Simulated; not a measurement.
# TiO: bonding charge in real space, part 3 of 4

For TiO at its listed geometry, this session asks how the density differs from that of free atoms, which states sit where, how the density follows a moved atom, how expansion changes the bonding charge and how the functional moves the density.

unnamed code; DFT PBE+U, scalar-relativistic, plane waves, PAW. Earlier steps stand in the parts before.

**7. The same cell with HSE06+U**

The input, input.yaml:

```yaml
crystal:
  lattice:
    - [4.989087772, 0.0, 0.0]
    - [-2.494543886, 4.3206767523, 0.0]
    - [0.0, 0.0, 2.87331344]
  atoms:
    - { symbol: Ti, position: [0.66666667, 0.33333333, 0.5] }
    - { symbol: Ti, position: [0.33333333, 0.66666667, 0.5] }
    - { symbol: Ti, position: [0.0, 0.0, 0.0] }
    - { symbol: O, position: [0.60555924, 0.60555924, 0.0] }
    - { symbol: O, position: [0.39444076, 0.0, 0.0] }
    - { symbol: O, position: [0.0, 0.39444076, 0.0] }
basis:
  ecutwfc: 500
  fft_grid_basis: typed
kpoints:
  mp_grid: { grid: [6, 6, 10] }
hamiltonian:
  xc: hse06
  hubbard: { sites: [{ species: Ti, l: d, u_eff: 4.0 }] }
  pseudopotentials: { kind: paw }
scf:
  occupations: { method: gaussian, width: 0.05 }
output:
  forces: true
  stress: true
  eigenvalues: true
  bader: true
  write_density: true
  volumetric_format: npy
```

The run is started by

```bash
dft run input.yaml --threads 2 --pin off --max-ram 4096MiB --backend cpu --events-out ev --progress --plain --runs-dir out
```

Standard output:

```text
Warning: output.stress: scf.convergence.dr2_threshold = 1e-7 eV (the SCF's general default) is looser than the 6e-10 eV advised for a printed stress (1e-10 eV for each atom of the cell: 6). What an SCF threshold leaves in a stress goes as its square root, and in the free energy as the threshold itself, and one threshold admits the most on a small cell: of the crystals measured, under no hybrid functional and no lock of the moments, on runs that ended without the residual-converged pass, on stresses that held no estimate of that error, the worst erred by over 100 MPa in a component at 1e-7 eV an atom and by under 5 at 1e-10. Set scf.convergence.dr2_threshold to 6e-10 eV or tighter. The threshold is an SCF's pass mark: one that does not reach it within its budget of iterations ends unconverged, or closes short of it on a stop that the run arms, and scf.convergence.dr2_threshold's page says what that costs each kind of run
Warning: output.stress: scf.exx.energy_threshold = 1e-6 eV is looser than the 6e-8 eV advised for a stress under a hybrid functional (1e-8 eV for each atom of the cell: 6). Every SCF of the exchange loop can meet its threshold on dr2 while the loop round them stops early: no threshold on dr2 bounds what that leaves in the stress. Set scf.exx.energy_threshold to 6e-8 eV or tighter. The threshold is the loop's pass mark: a loop that does not reach it within its budget of cycles ends unconverged, and scf.exx.energy_threshold's page has the law
Warning: RAYON_NUM_THREADS=2 ignored (pool sized by the plan → 2); use --threads N
Ti: projections on atomic orbitals take those of the free atom [Ne] 3s2 3p6 3d2 4s2, of charge +0.00 (hamiltonian.pseudopotentials.projection_atoms); the dataset's partial waves leave at most 4.1e-7 of an orbital's norm unspanned inside its sphere
O: projections on atomic orbitals take those of the free atom [He] 2s2 2p4, of charge +0.00 (hamiltonian.pseudopotentials.projection_atoms); the dataset's partial waves leave at most 1.9e-8 of an orbital's norm unspanned inside its sphere
Engine: dft, x86_64-unknown-linux-gnu
Pseudopotentials: kind: paw
Pseudopotential: Ti, paw, valence charge 12, recommended cutoff 420 eV (normal), Ti.paw
Pseudopotential: O, paw, valence charge 6, recommended cutoff 420 eV (normal), O.paw
Functional definition: HSE06
  parameter a = 0.25
  parameter omega = 0.11/bohr
  exchange = pbe_x - a*pbe_x_sr(omega) + a*exact_x_sr(omega)
  correlation = pbe_c
davidson cushion auto → on  (block headroom 6 < Hubbard manifold empty extent 12; pin scf.eigensolver.cushion to override)
Crystal: 6 atoms, lattice volume = 61.938 Å³
Basis set: ecut = 500 eV, 1565 PW (Γ), exchange–correlation on 80×80×48 points (8 copies of the dense FFT grid, shifted against one another)
Bands: 33, of which v1, the nominal top of the filled ones, is band 27 counted from 1 (26 counted from 0)
Symmetry: 12 space group operations
Space group: P-62m (ITA 189), of the structure as read, at distance tolerance 4.0e-5 Å
k-points: 42 of 360 (time reversal used)
Non-local potential: Ti, projectors of the file, l = 0: 3, l = 1: 2, l = 2: 3, l = 3: 1
Non-local potential: O, projectors of the file, l = 0: 2, l = 1: 2, l = 2: 1
PAW form: soft (Blöchl's): semilocal exchange-correlation on the pseudo side does not see the compensation charge
PAW frozen core: Ti, regenerated for the run's functional, and the local potential with it (the file was generated under x = pbe(κ = 0.804, μ = 0.2195149727645171), c = pbe(β = 0.06672455060314922))
PAW frozen core: O, regenerated for the run's functional, and the local potential with it (the file was generated under x = pbe(κ = 0.804, μ = 0.2195149727645171), c = pbe(β = 0.06672455060314922))
PAW one-centre angular grid: Ti, 590 points (default); XC on 64 Gauss nodes
PAW one-centre angular grid: O, 110 points (default); XC on 96 Gauss nodes
Initial density: superposition of atomic densities (chi_scale 0.1, normalization cell, long waves of neutral atoms under a Hubbard term (reshape's long-wave potential 0.02 eV rms, cloud 2.26 Å wide))
Initial wavefunctions: pseudopotential atomic-orbital guess
Functional: x = pbe(κ = 0.804, μ = 0.2195149727645171), c = pbe(β = 0.06672455060314922), warm-up for x = pbe(κ = 0.804, μ = 0.2195149727645171) + 0.25 (exact − pbe) at short range (hse, ω = 0.20786987370883472 Å⁻¹), c = pbe(β = 0.06672455060314922); HSE06 as pw.x's `hse` composes it (authors' and Libxc's form: `xc: wpbeh`)
iter 1 solved again at ethr=1.36e-2 eV; its pass at ethr=1.00e-1 eV (dr2=7.36e0 eV) is discarded
SCF iter   1: F=—  HF=-9197.471537 eV  |F-HF|=—  |Δ(HF+E_count)|=         —  Δρ=8.03e-2  dr2=7.38e0  ethr=1.36e-2  ⟨swp⟩=2.2  Hψ=7251  notcnv=0
preconditioner: auto → Kerker (q_TF=auto, 2.667 Å⁻¹)  [metal: Δε(μ)=0.032 eV  Ē_g=9.695 eV  σ=0.050 eV  W_gap=0.34  n_scr=26 (ndim 8)  ℏωp=25.8 eV  f_vac=0.000  D(μ)=2.09/eV (n_scr^D=8)]
SCF iter   2: F=—  HF=-9197.565721 eV  |F-HF|=—  |Δ(HF+E_count)|=   9.42e-2  Δρ=5.15e-2  dr2=1.55e0  ethr=1.36e-2  ⟨swp⟩=3.1  Hψ=3210  notcnv=0
preconditioner: auto → none  [insulator: Δε(μ)=0.059 eV  Ē_g=9.882 eV  σ=0.050 eV  W_gap=0.52  n_scr=26 (ndim 8)  ℏωp=25.8 eV  f_vac=0.000  D(μ)=1.56/eV (n_scr^D=6)]
SCF iter   3: F=—  HF=-9197.603477 eV  |F-HF|=—  |Δ(HF+E_count)|=   3.78e-2  Δρ=2.37e-2  dr2=5.24e-1  ethr=2.88e-3  ⟨swp⟩=3.3  Hψ=3490  notcnv=0
SCF iter   4: F=—  HF=-9197.793800 eV  |F-HF|=—  |Δ(HF+E_count)|=   1.90e-1  Δρ=3.17e-2  dr2=6.81e-1  ethr=9.70e-4  ⟨swp⟩=3.9  Hψ=3960  notcnv=0
SCF iter   5: F=—  HF=-9197.738254 eV  |F-HF|=—  |Δ(HF+E_count)|=   5.55e-2  Δρ=1.47e-2  dr2=1.36e-1  ethr=9.70e-4  ⟨swp⟩=2.0  Hψ=3066  notcnv=0
SCF iter   6: F=—  HF=-9197.743753 eV  |F-HF|=—  |Δ(HF+E_count)|=   5.50e-3  Δρ=4.74e-3  dr2=2.42e-2  ethr=2.52e-4  ⟨swp⟩=3.4  Hψ=3562  notcnv=0
iter 7 solved again at ethr=3.43e-7 eV; its pass at ethr=4.47e-5 eV (dr2=1.85e-4 eV) is discarded
SCF iter   7: F=—  HF=-9197.743706 eV  |F-HF|=—  |Δ(HF+E_count)|=   4.62e-5  Δρ=6.90e-4  dr2=1.91e-4  ethr=3.43e-7  ⟨swp⟩=4.4  Hψ=7628  notcnv=0
SCF iter   8: F=—  HF=-9197.744030 eV  |F-HF|=—  |Δ(HF+E_count)|=   3.23e-4  Δρ=7.86e-4  dr2=6.38e-4  ethr=3.43e-7  ⟨swp⟩=3.8  Hψ=3568  notcnv=0
SCF iter   9: F=—  HF=-9197.743995 eV  |F-HF|=—  |Δ(HF+E_count)|=   3.47e-5  Δρ=2.10e-4  dr2=4.12e-5  ethr=3.43e-7  ⟨swp⟩=2.7  Hψ=2885  notcnv=0
SCF iter  10: F=—  HF=-9197.743990 eV  |F-HF|=—  |Δ(HF+E_count)|=   4.75e-6  Δρ=7.90e-5  dr2=4.54e-6  ethr=7.63e-8  ⟨swp⟩=3.5  Hψ=2976  notcnv=0
SCF iter  11: F=-9197.743990 eV  HF=-9197.743990 eV  |F-HF|=1.13e-8  |Δ(HF+E_count)|=   4.34e-7  Δρ=9.42e-6  dr2=4.47e-8  ethr=8.41e-9  ⟨swp⟩=3.9  Hψ=3220  notcnv=0
SCF 1 converged in 11 iterations: F = -9197.743990 eV  dr2 = 4.47e-8
Initial density: handed on by an earlier stage of this run
Initial wavefunctions: those handed on with the density
Functional: x = pbe(κ = 0.804, μ = 0.2195149727645171) + 0.25 (exact − pbe) at short range (hse, ω = 0.20786987370883472 Å⁻¹), c = pbe(β = 0.06672455060314922); HSE06 as pw.x's `hse` composes it (authors' and Libxc's form: `xc: wpbeh`)
Exchange kernel: α = 0.2500, screened, ω = 0.2079 Å⁻¹, Wigner–Seitz truncation, v(0) = 1046.9271 eV·Å³, q-mesh 6×6×10, nearest image of the exchange supercell L = 28.73 Å, pair-density grid 24×24×15, without the augmentation charges, whose exchange is taken in its separable form by FFT convolution over the k-point mesh (sized by the pseudopotential files, 32×32×24 at the most), smooth part of the exact exchange by density-matrix convolution
Frozen-core exchange: fock
iter 1 solved again at ethr=2.43e-4 eV; its pass at ethr=1.00e-1 eV (dr2=1.31e-1 eV) is discarded
SCF iter   1: F=—  HF=-9196.073752 eV  |F-HF|=—  |Δ(HF+E_count)|=         —  Δρ=2.55e-2  dr2=5.01e-1  ethr=2.43e-4  ⟨swp⟩=5.0  Hψ=7892  notcnv=0
eigensolver tolerance schedule calibrated: the retry pair's looser diagonalisation under-reported the residual by θ = 0.71 (0.27/decade); ethr = c·dr2/N_el runs at the constant in force after the calibration composes with the one it found (an armed cap, an earlier calibration), c = 1.3e-2
preconditioner: auto → none  [insulator: Δε(μ)=0.278 eV  Ē_g=12.479 eV  σ=0.050 eV  W_gap=0.67  n_scr=26 (ndim 8)  ℏωp=25.8 eV  f_vac=0.000  D(μ)=0.34/eV (n_scr^D=0)]
SCF iter   2: F=—  HF=-9195.946850 eV  |F-HF|=—  |Δ(HF+E_count)|=   1.27e-1  Δρ=1.62e-2  dr2=1.56e-1  ethr=1.14e-4  ⟨swp⟩=5.0  Hψ=5260  notcnv=0
SCF iter   3: F=—  HF=-9195.918447 eV  |F-HF|=—  |Δ(HF+E_count)|=   2.84e-2  Δρ=4.32e-3  dr2=2.42e-2  ethr=2.77e-5  ⟨swp⟩=4.0  Hψ=4884  notcnv=0
SCF iter   4: F=—  HF=-9195.992816 eV  |F-HF|=—  |Δ(HF+E_count)|=   7.44e-2  Δρ=5.94e-3  dr2=2.62e-2  ethr=3.61e-6  ⟨swp⟩=5.0  Hψ=5048  notcnv=0
SCF iter   5: F=—  HF=-9195.992122 eV  |F-HF|=—  |Δ(HF+E_count)|=   6.94e-4  Δρ=3.32e-3  dr2=1.03e-2  ethr=3.61e-6  ⟨swp⟩=4.3  Hψ=4659  notcnv=0
SCF iter   6: F=—  HF=-9195.992678 eV  |F-HF|=—  |Δ(HF+E_count)|=   5.56e-4  Δρ=2.43e-3  dr2=7.75e-3  ethr=2.38e-6  ⟨swp⟩=4.0  Hψ=4476  notcnv=0
SCF iter   7: F=—  HF=-9195.992571 eV  |F-HF|=—  |Δ(HF+E_count)|=   1.07e-4  Δρ=4.33e-4  dr2=2.40e-3  ethr=1.74e-6  ⟨swp⟩=3.0  Hψ=3039  notcnv=0
SCF iter   8: F=—  HF=-9196.003910 eV  |F-HF|=—  |Δ(HF+E_count)|=   1.13e-2  Δρ=1.69e-3  dr2=1.05e-3  ethr=2.36e-8  ⟨swp⟩=5.4  Hψ=5784  notcnv=0
SCF iter   9: F=—  HF=-9196.004645 eV  |F-HF|=—  |Δ(HF+E_count)|=   7.34e-4  Δρ=1.46e-4  dr2=1.72e-3  ethr=2.36e-8  ⟨swp⟩=5.0  Hψ=4941  notcnv=0
SCF iter  10: F=—  HF=-9196.004642 eV  |F-HF|=—  |Δ(HF+E_count)|=   2.27e-6  Δρ=3.63e-5  dr2=1.07e-3  ethr=4.17e-9  ⟨swp⟩=3.0  Hψ=3602  notcnv=0
SCF iter  11: F=—  HF=-9196.008294 eV  |F-HF|=—  |Δ(HF+E_count)|=   3.65e-3  Δρ=8.76e-4  dr2=7.78e-4  ethr=3.52e-10  ⟨swp⟩=7.3  Hψ=6774  notcnv=0
SCF iter  12: F=—  HF=-9196.008928 eV  |F-HF|=—  |Δ(HF+E_count)|=   6.34e-4  Δρ=2.93e-4  dr2=4.13e-4  ethr=3.52e-10  ⟨swp⟩=7.0  Hψ=7059  notcnv=0
SCF iter  13: F=—  HF=-9196.011197 eV  |F-HF|=—  |Δ(HF+E_count)|=   2.27e-3  Δρ=1.90e-4  dr2=8.98e-5  ethr=3.52e-10  ⟨swp⟩=7.6  Hψ=8060  notcnv=0
SCF iter  14: F=-9196.011516 eV  HF=-9196.011521 eV  |F-HF|=4.76e-6  |Δ(HF+E_count)|=   3.24e-4  Δρ=1.06e-4  dr2=1.33e-5  ethr=3.52e-10  ⟨swp⟩=7.1  Hψ=7784  notcnv=0
SCF 2 stopped early in 14 iterations: F = -9196.011516 eV  dr2 = 1.33e-5
  Residual-converged pass: ⟨swp⟩=2.2  Hψ=2830  notcnv=0  max |occ|·‖R‖ = 6.2e-6 eV (tolerance 6.7e-6 eV)  dr2=1.33e-5  dr2_onsite=3.11e-6  max |Δocc| = 1.1e-10
hybrid outer 1: dexx = +1.695e-1 eV, tail = 3.26e-4 eV
Exchange kernel: α = 0.2500, screened, ω = 0.2079 Å⁻¹, Wigner–Seitz truncation, v(0) = 1046.9271 eV·Å³, q-mesh 6×6×10, nearest image of the exchange supercell L = 28.73 Å, pair-density grid 24×24×15, without the augmentation charges, whose exchange is taken in its separable form by FFT convolution over the k-point mesh (sized by the pseudopotential files, 32×32×24 at the most), smooth part of the exact exchange by density-matrix convolution
Frozen-core exchange: fock
SCF iter   1: F=—  HF=-9196.010866 eV  |F-HF|=—  |Δ(HF+E_count)|=         —  Δρ=2.27e-4  dr2=2.75e-5  ethr=2.54e-6  ⟨swp⟩=4.3  Hψ=3892  notcnv=0
preconditioner: auto → Kerker (q_TF=auto, 2.667 Å⁻¹)  [metal: Δε(μ)=0.012 eV  Ē_g=12.066 eV  σ=0.050 eV  W_gap=0.13  n_scr=26 (ndim 8)  ℏωp=25.8 eV  f_vac=0.000  D(μ)=0.52/eV (n_scr^D=0)]
SCF iter   2: F=—  HF=-9196.010873 eV  |F-HF|=—  |Δ(HF+E_count)|=   6.58e-6  Δρ=1.17e-4  dr2=5.91e-6  ethr=4.87e-8  ⟨swp⟩=3.5  Hψ=3139  notcnv=0
SCF iter   3: F=—  HF=-9196.010878 eV  |F-HF|=—  |Δ(HF+E_count)|=   5.03e-6  Δρ=8.84e-5  dr2=4.88e-6  ethr=1.03e-8  ⟨swp⟩=4.0  Hψ=3844  notcnv=0
SCF iter   4: F=—  HF=-9196.010878 eV  |F-HF|=—  |Δ(HF+E_count)|=   2.88e-7  Δρ=3.95e-5  dr2=7.41e-7  ethr=8.35e-9  ⟨swp⟩=3.2  Hψ=3584  notcnv=0
SCF iter   5: F=—  HF=-9196.010878 eV  |F-HF|=—  |Δ(HF+E_count)|=   7.80e-7  Δρ=2.49e-5  dr2=4.60e-7  ethr=1.22e-9  ⟨swp⟩=3.7  Hψ=4262  notcnv=0
SCF iter   6: F=—  HF=-9196.010878 eV  |F-HF|=—  |Δ(HF+E_count)|=   1.97e-7  Δρ=2.07e-5  dr2=2.23e-7  ethr=7.96e-10  ⟨swp⟩=4.2  Hψ=3703  notcnv=0  defer=3
SCF iter   7: F=—  HF=-9196.010878 eV  |F-HF|=—  |Δ(HF+E_count)|=   9.56e-9  Δρ=5.76e-6  dr2=2.65e-8  ethr=3.94e-10  ⟨swp⟩=3.9  Hψ=3858  notcnv=0  defer=7
SCF iter   8: F=—  HF=-9196.010878 eV  |F-HF|=—  |Δ(HF+E_count)|=   2.16e-9  Δρ=3.32e-6  dr2=7.63e-9  ethr=4.59e-11  ⟨swp⟩=4.5  Hψ=4037  notcnv=0  defer=11
SCF iter   9: F=—  HF=-9196.010878 eV  |F-HF|=—  |Δ(HF+E_count)|=  5.31e-10  Δρ=1.09e-6  dr2=7.48e-10  ethr=1.34e-11  ⟨swp⟩=4.3  Hψ=3295  notcnv=0  defer=17
SCF iter  10: F=-9196.010878 eV  HF=-9196.010878 eV  |F-HF|=2.24e-10  |Δ(HF+E_count)|=  1.47e-10  Δρ=5.36e-7  dr2=3.17e-10  ethr=1.29e-12  ⟨swp⟩=4.4  Hψ=4086  notcnv=0  defer=5
SCF 3 converged in 10 iterations: F = -9196.010878 eV  dr2 = 3.17e-10
  Residual-converged pass: ⟨swp⟩=3.0  Hψ=3044  notcnv=0  max |occ|·‖R‖ = 2.7e-7 eV (tolerance 2.7e-7 eV)  dr2=3.17e-10  dr2_onsite=6.05e-11  max |Δocc| = 1.9e-12
hybrid outer 2: dexx = +3.185e-5 eV, tail = 2.32e-7 eV, Δn = 1.66e-4 e⁻, Δε = 1.32e-2 eV (about 7.20e-4 eV left of the loop's levels), ΔF = 1.75e-2 eV/Å (tail 2.01e-3)
Exchange kernel: α = 0.2500, screened, ω = 0.2079 Å⁻¹, Wigner–Seitz truncation, v(0) = 1046.9271 eV·Å³, q-mesh 6×6×10, nearest image of the exchange supercell L = 28.73 Å, pair-density grid 24×24×15, without the augmentation charges, whose exchange is taken in its separable form by FFT convolution over the k-point mesh (sized by the pseudopotential files, 32×32×24 at the most), smooth part of the exact exchange by density-matrix convolution
Frozen-core exchange: fock
SCF iter   1: F=—  HF=-9196.010880 eV  |F-HF|=—  |Δ(HF+E_count)|=         —  Δρ=1.01e-5  dr2=4.77e-8  ethr=1.80e-9  ⟨swp⟩=6.8  Hψ=4039  notcnv=0
preconditioner: auto → Kerker (q_TF=auto, 2.667 Å⁻¹)  [metal: Δε(μ)=0.022 eV  Ē_g=12.061 eV  σ=0.050 eV  W_gap=0.24  n_scr=26 (ndim 8)  ℏωp=25.8 eV  f_vac=0.000  D(μ)=0.51/eV (n_scr^D=0)]
SCF iter   2: F=—  HF=-9196.010880 eV  |F-HF|=—  |Δ(HF+E_count)|=   4.50e-8  Δρ=1.02e-5  dr2=4.65e-8  ethr=6.67e-11  ⟨swp⟩=4.7  Hψ=3460  notcnv=0  defer=28
SCF iter   3: F=—  HF=-9196.010880 eV  |F-HF|=—  |Δ(HF+E_count)|=   1.87e-8  Δρ=8.90e-6  dr2=3.33e-8  ethr=6.67e-11  ⟨swp⟩=3.6  Hψ=3103  notcnv=0  defer=42
SCF iter   4: F=—  HF=-9196.010880 eV  |F-HF|=—  |Δ(HF+E_count)|=   2.93e-8  Δρ=3.40e-6  dr2=6.48e-9  ethr=5.68e-11  ⟨swp⟩=4.2  Hψ=3972  notcnv=0  defer=7
SCF iter   5: F=—  HF=-9196.010880 eV  |F-HF|=—  |Δ(HF+E_count)|=   3.57e-9  Δρ=1.61e-6  dr2=2.57e-9  ethr=1.05e-11  ⟨swp⟩=4.5  Hψ=4400  notcnv=0
SCF iter   6: F=-9196.010880 eV  HF=-9196.010880 eV  |F-HF|=3.13e-10  |Δ(HF+E_count)|=  2.06e-10  Δρ=5.21e-7  dr2=3.95e-10  ethr=4.52e-12  ⟨swp⟩=3.8  Hψ=3088  notcnv=0  defer=23
SCF 4 converged in 6 iterations: F = -9196.010880 eV  dr2 = 3.95e-10
  Residual-converged pass: ⟨swp⟩=3.7  Hψ=3737  notcnv=0  max |occ|·‖R‖ = 2.7e-7 eV (tolerance 2.7e-7 eV)  dr2=3.76e-10  dr2_onsite=3.34e-11  max |Δocc| = 2.0e-11
hybrid outer 3: dexx = +3.164e-7 eV, tail = 2.09e-9 eV, Δn = 5.92e-5 e⁻, Δε = 8.20e-4 eV (about 8.50e-5 eV left of the loop's levels), ΔF = 3.95e-4 eV/Å (tail 1.22e-4)
hybrid SCF converged: 3 outer / 30 inner (+11 warm-up), last move |dexx| = 3.16e-7 eV, tail = 2.09e-9 eV
Stability not checked: this state was not tested for a lower state beside it, because the functional holds exact exchange (a hybrid, or Hartree-Fock), whose exchange loop this test does not read (fock_operator; see scf.lower_state_search)
Free energy (F): -9196.010880 eV
Frozen-core exchange: fock
Harris-Foulkes:  -9196.010880 eV  (|F-HF|=3.13e-10)
Internal energy: -9196.010247 eV  (E = F + TS)
E sigma→0 (E₀):  -9196.010563 eV
Entropy (-TS):   -0.000633 eV (-0.106 meV/atom)
Fermi energy:    16.199141 eV
--- Per-component energies (eV) ---
  E_band       = -487.705910
  E_kinetic    = 1356.076838
  E_local      = -2982.090947  (includes V_loc(G=0)·N_el)
  E_nonlocal   = 153.920739
  E_hartree    = 1182.093730
  E_xc         = -417.933299
  E_vxc        = -523.194493  (∫ρ·V_xc dr)
  E_exx        = -178.299927  (= α·E_x^exact, valence–valence)
  E_hubbard    = 10.544980  (on-site DFT+U / exact-exchange correction)
  E_vhub       = 5.520921  (the Hubbard potential's part of the band-sum identity)
  E_paw        = -3535.371819  (= ΣΔE_a)
  E_vpaw       = -505.529704  (= ΣTr[D̂ρ^β])
  E_aug_tail   = 0.003323  (compensation charges beyond the density's cutoff)
  E_ewald      = -4784.358070
  E_core_change = -0.595794  (= ΣΔE_core)
  E_smearing   = -0.000633  (= −TS)
  E_closure    = -0.000000  (closes the sum)
  Σ components = -9196.010880   (vs F -9196.010880, Δ=0.00e0)
--- Forces (eV/Å), atoms counted from 1 ---
  atom   1  Ti     0.00000000     0.00000000     0.00000000
  atom   2  Ti    -0.00000000     0.00000000     0.00000000
  atom   3  Ti    -0.00000000     0.00000000     0.00000000
  atom   4  O      0.13989585     0.24230672     0.00000000
  atom   5  O     -0.27979170     0.00000000     0.00000000
  atom   6  O      0.13989585    -0.24230672     0.00000000
  max |Σ_I F_I| component: 8.33e-17 eV/Å
--- Stress (GPa, compression-positive) ---
        3.087761      -0.000000       0.000000
        0.000000       3.087761       0.000000
        0.000000       0.000000       4.692080
  P = ⅓ Tr σ = 3.6225 GPa (36.225 kbar)
--- Band table (eV; the first three rows and the last of 42) ---
  k-point 0: bands = ["-47.3059", "-47.2052", "-47.1367", "-22.2420", "-22.2420", "-22.1125", "-22.1125", "-21.7436", "-21.7436", "-21.5099", "-21.3904", "-21.3702", "-8.4175", "-6.6871", "-6.6871", "5.5718", "7.3711", "7.3711", "8.4456", "8.8112", "8.8112", "9.5351", "9.5351", "9.6795", "11.6006", "14.7684", "16.2171", "16.2171", "17.2555", "18.2992", "18.2992", "18.3045", "18.3045"]
  k-point 1: bands = ["-47.3003", "-47.2009", "-47.1315", "-22.2289", "-22.2289", "-22.1042", "-22.1042", "-21.7415", "-21.7415", "-21.5704", "-21.4403", "-21.4154", "-8.3068", "-6.6957", "-6.6957", "5.7614", "7.3461", "7.3461", "8.4969", "8.6666", "8.6666", "9.0670", "9.5154", "9.5154", "12.2362", "15.0406", "16.0657", "16.0657", "17.3474", "18.3231", "18.3231", "18.3940", "18.3940"]
  k-point 2: bands = ["-47.2856", "-47.1896", "-47.1177", "-22.1943", "-22.1943", "-22.0829", "-22.0829", "-21.7365", "-21.7365", "-21.7296", "-21.5692", "-21.5288", "-8.0136", "-6.7208", "-6.7208", "6.2687", "7.2615", "7.2615", "7.8353", "8.3219", "8.3219", "8.8235", "9.4860", "9.4860", "13.4220", "15.6844", "15.6844", "15.8093", "17.5975", "18.3954", "18.3954", "18.4901", "18.4901"]
  k-point 41: bands = ["-47.2398", "-47.1176", "-47.1176", "-22.1924", "-22.1924", "-22.1176", "-21.9171", "-21.9171", "-21.8809", "-21.8809", "-21.7673", "-21.6840", "-7.0121", "-6.8516", "-6.8516", "6.6221", "6.6221", "7.2317", "7.2317", "7.3417", "7.5437", "8.6628", "9.5953", "9.5953", "14.8316", "15.0896", "15.0896", "17.7193", "17.7193", "19.0870", "19.1652", "19.1652", "19.2312"]
Occupation matrices written to <dir>
--- Bader charges: 6 sites ---
  site symbol  charge [e]  shift [e]
     0     Ti      1.5775     0.0004
     1     Ti      1.5776     0.0004
     2     Ti      1.2936     0.0018
     3      O     -1.4829     0.0009
     4      O     -1.4829     0.0009
     5      O     -1.4829     0.0009
  estimated error of the sums over rays = 6.4e-4 e
```

Run time: 4.5 min. Hardware: 2 threads of Intel Xeon Platinum 8259CL at 2.50GHz (Skylake/Cascade Lake), shared host; peak memory 3.6 GiB.

Density with HSE06+U less that of the base run, valid outside the PAW spheres.

The difference in a lattice plane of the grid's cell (edges 4.99 and 4.99 Å, at 0.000 of the third edge), which holds Ti and O.

Values in 10⁻³ e/Å³, 12 rows by 12 columns:
```
 -26.56   -8.46    7.23   21.83  -11.77    1.64    9.54    1.07    0.22   -2.79   -8.68  -32.06
  -9.07   -3.07    7.97   16.25   16.08    8.32    1.17    2.46    8.26    7.66   -3.30   -8.68
  -2.93    0.03    2.10    4.19    6.08    4.10    4.19   16.25   21.83   21.39    7.66   -2.79
   0.05    0.86    1.19    4.10    6.72    6.34   16.29  -12.77  -53.46   21.83    8.26    0.22
   5.65    9.52    7.86    6.08    4.20    8.29    4.86  -58.20  -12.77   16.25    2.46    1.07
   5.90    4.86   16.29    4.19    1.17    9.54    5.90    4.86   16.29    4.19    1.17    9.54
 -64.09  -11.42   15.92    2.10    0.81    5.40    9.54    8.29    6.34    4.10    8.32    1.64
 -58.61   16.53    8.38    0.03   -0.03    0.81    1.17    4.20    6.72    6.08   16.08  -11.77
  21.39    7.66   -2.79   -2.93    0.03    2.10    4.19    6.08    4.10    4.19   16.25   21.83
  -3.30   -7.99   -9.25   -2.79    8.38   15.92   16.29    7.86    1.19    2.10    7.97    7.23
 -35.50  -24.66   -7.99    7.66   16.53  -11.42    4.86    9.52    0.86    0.03   -3.07   -8.46
-105.96  -35.50   -3.30   21.39  -58.61  -64.09    5.90    5.65    0.05   -2.93   -9.07  -26.56
```
Columns run along the first of these edges and rows up along the second, over one cell in 12 and 12 even steps from the bottom left corner. Atoms in the plane (fractional): Ti at (0.00, 0.00), O at (0.61, 0.61), O at (0.39, 0.00), O at (0.00, 0.39).

*What differs between the two levels of theory?*

- Bader charges are Ti +1.20 to +1.50 and O −1.40 e with PBE+U and Ti +1.29 to +1.58 and O −1.48 e with HSE06+U.

(Continued in part 4 of 4.)
